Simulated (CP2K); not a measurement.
**BaC2 under changes of volume**

One of the cells (23.530 Å³/atom); the others are scaled copies at fixed shape and fractional positions:

```
CELL_PARAMETERS angstrom
4.78754 0.00000 0.00000
0.73076 4.73144 0.00000
-2.75915 -2.36572 3.11625
ATOMIC_POSITIONS crystal
Ba 0.00000 0.00000 0.00000
C 0.41299 0.41299 0.00000
C 0.58701 0.58701 0.00000
```

The cell comes from a database or a generator and needn't be the stable form of this composition.

- Program: CP2K 2026.2
- Functional: PBEsol
- Potentials or basis: POTENTIAL_UZH Ba GTH-PBE-q10, C GTH-PBE-q4; TZVP-MOLOPT-PBE-GTH basis
- Density cutoff: 6123 eV
- k mesh: 9 × 9 × 9
- Occupations: fermi-dirac, width 0.05 eV
- Spin: no spin polarisation

```tsv
volume (Å³/atom)	energy over the lowest point (meV/atom)	pressure (GPa)	gap on the mesh (eV)	largest force (eV/Å)
22.118	8.42	3.0	1.36	2.195
22.589	1.97	1.4	1.41	1.542
23.059	0.00	0.0	1.47	0.928
23.530	?	?	?	?
24.000	7.79	-2.5	1.56	0.192
24.471	16.79	-3.6	1.60	0.703
24.942	28.77	-4.5	1.64	1.185
```

Q: What does the run at 23.530 Å³/atom give?

A: Energy over the lowest point 2.07 meV/atom; pressure -1.3 GPa; gap on the mesh 1.52 eV; largest force 0.351 eV/Å.

Worked out: A Birch-Murnaghan fit of order 3 (a polynomial in V^(-2/3)) to the other rows has its minimum at 23.05 Å³/atom with B0 = V·E''(V) = 68 GPa and B' = 4.1 at fixed shape and positions, which overstates the stiffness. It gives 2.08 meV/atom at 23.530 Å³/atom, against the run's 2.07, and -dE/dV = -1.3 GPa, against -1.3. 

Energies are extrapolated to zero smearing.

Caveats: the potentials were made for another functional, which shifts forces and pressure; spin-orbit coupling is left out, which moves the levels of the heavy elements; an odd mesh through Γ misses points on the zone boundary, where band edges often lie; the basis of atomic orbitals isn't converged, which shifts pressures, moduli and gaps.

Run times: 7 timed runs behind this (PBEsol single point; inputs of 3 atoms) took 82 s to 1.8 min of wall time each (median 87 s), on one thread of Arm Neoverse V2. Launch command: `OMP_NUM_THREADS=1 cp2k.psmp -i bac2_eos.inp -o bac2_eos.out`. The hosts were shared, so the times are rough.
